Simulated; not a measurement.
# Al2Ni3: properties at the relaxed cell, part 2 of 3

This session takes Al2Ni3 and sets out to compute bands, density of states and charges, compare with the cell as listed and fit an equation of state.

DFT r2SCAN, scalar-relativistic, plane waves, PAW.

### 3 The cell as listed, for comparison

File input.yaml:

```yaml
crystal:
  lattice:
    - [2.86914643, 0.0, 0.0]
    - [0.0, 2.86914643, 0.0]
    - [0.0, 0.0, 13.90152731]
  atoms:
    - { symbol: Al, position: [0.5, 0.5, 0.19137872] }
    - { symbol: Al, position: [0.5, 0.5, 0.3977847] }
    - { symbol: Al, position: [0.5, 0.5, 0.6022153] }
    - { symbol: Al, position: [0.5, 0.5, 0.80862128] }
    - { symbol: Ni, position: [0.0, 0.0, 0.90385694] }
    - { symbol: Ni, position: [0.0, 0.0, 0.09614306] }
    - { symbol: Ni, position: [0.0, 0.0, 0.29540283] }
    - { symbol: Ni, position: [0.0, 0.0, 0.5] }
    - { symbol: Ni, position: [0.0, 0.0, 0.70459717] }
    - { symbol: Ni, position: [0.5, 0.5, 0.0], spin: 0.59 }
basis:
  ecutwfc: 500
kpoints:
  mp_grid: { grid: [12, 12, 4] }
hamiltonian:
  xc: r2scan
scf:
  occupations: { method: gaussian, width: 0.1 }
output:
  forces: true
  stress: true
  eigenvalues: true
  populations: true
magnetization:
  spin_polarized: true
```

Started as:

```console
$ dft run input.yaml --threads 2 --pin off --max-ram 5120MiB --backend cpu --events-out ev --progress --plain --runs-dir out
```

Log, cut to the lines that bear on the results:

```text
[...]
this state was not tested for a lower state beside it, because the mixer in use, unlike msr1, does not test its closes by its own steps (another_mixer; see scf.mixing.algorithm and scf.lower_state_search)
SCF converged after 22 iterations
Magnetization: 0.4690 μB (60.2345 up, 59.7655 down)
Absolute magnetization: 0.7397 μB (∫|ρ↑−ρ↓|, with the PAW one-centre terms)
[...]
--- Löwdin populations: 10 sites ---
  site symbol       q [e]    m [muB]
     0     Al      3.3805    -0.0033
     1     Al      3.2929     0.0005
     2     Al      3.2929     0.0005
     3     Al      3.3805    -0.0033
     4     Ni     17.6520    -0.0128
     5     Ni     17.6520    -0.0128
     6     Ni     17.5241    -0.0014
     7     Ni     17.5247     0.0083
     8     Ni     17.5241    -0.0014
     9     Ni     17.6695     0.5154
  spilling = 0.009224 (of n_electrons = 120.000000)
```

It took 1.7 min on 2 threads of Intel Xeon 6975P-C (Granite Rapids), shared host; peak memory 1.6 GiB.

Site by site:

| atom | moment in the atom's sphere (μB) | Löwdin electrons |
| --- | --- | --- |
| Al1 | 0.00 | 3.38 |
| Al2 | 0.00 | 3.29 |
| Al3 | 0.00 | 3.29 |
| Al4 | 0.00 | 3.38 |
| Ni5 | -0.01 | 17.65 |
| Ni6 | -0.01 | 17.65 |
| Ni7 | 0.00 | 17.52 |
| Ni8 | 0.01 | 17.52 |
| Ni9 | 0.00 | 17.52 |
| Ni10 | 0.53 | 17.67 |

The Löwdin counts miss 1.11 of the 120 electrons, which the atomic orbitals do not span, so they are no charges.

### 4 The listed cell with its atoms relaxed

input.yaml: that of step 3 with these lines changed.

```diff
@@ -31 +31,5 @@
   spin_polarized: true
+relax:
+  adjacent_minimum: "off"
+  f_tol: 0.01
+  max_steps: 40
```

Started as:

```console
$ dft run input.yaml --threads 2 --pin off --max-ram 5120MiB --backend cpu --events-out ev --progress --plain --runs-dir out
```

Log, cut to the lines that bear on the results:

```text
Warning: output.stress: scf.convergence.dr2_threshold = 1e-7 eV (the SCF's general default) is looser than the 1e-9 eV advised for a printed stress (1e-10 eV for each atom of the cell: 10). What an SCF threshold leaves in a stress goes as its square root, and in the free energy as the [...]
Warning: RAYON_NUM_THREADS=2 ignored (pool sized by the plan → 2); use --threads N
[...]
[... 3 set-up lines as earlier in the session ...]
[...]
    - { symbol: Ni, position: [1.2166503555560478e-35, -3.094067714560639e-36, 0.7048766403889337] }
    - { symbol: Ni, position: [0.49999999999999994, 0.49999999999999994, 1.0918822138254e-20] }
--- Löwdin populations: 10 sites ---
  site symbol       q [e]    m [muB]
     0     Al      3.3801    -0.0030
     1     Al      3.2935     0.0005
     2     Al      3.2935     0.0005
     3     Al      3.3801    -0.0030
     4     Ni     17.6522    -0.0111
     5     Ni     17.6522    -0.0111
     6     Ni     17.5240    -0.0011
     7     Ni     17.5242     0.0080
     8     Ni     17.5240    -0.0011
     9     Ni     17.6696     0.5105
  spilling = 0.009221 (of n_electrons = 120.000000)
```

It took 4.3 min on 2 threads of Intel Xeon 6975P-C (Granite Rapids), shared host; peak memory 2.2 GiB.

Step by step:

| step | E - E(step 1) (eV/cell) | largest force component (eV/Å) |
| --- | --- | --- |
| 1 | 0.0000 | 0.0390 |
| 2 | -0.0003 | 0.0228 |
| 3 | -0.0004 | 0.0013 |

Step 1 is the start.

By site:

```
atom  moment in the atom's sphere (μB)  Löwdin electrons
 Al1                              0.00              3.38
 Al2                              0.00              3.29
 Al3                              0.00              3.29
 Al4                              0.00              3.38
 Ni5                             -0.01             17.65
 Ni6                             -0.01             17.65
 Ni7                              0.00             17.52
 Ni8                              0.01             17.52
 Ni9                              0.00             17.52
Ni10                              0.53             17.67
```

The Löwdin counts miss 1.11 of the 120 electrons, which the atomic orbitals do not span, so they are no charges.

(Continued in part 3 of 3.)
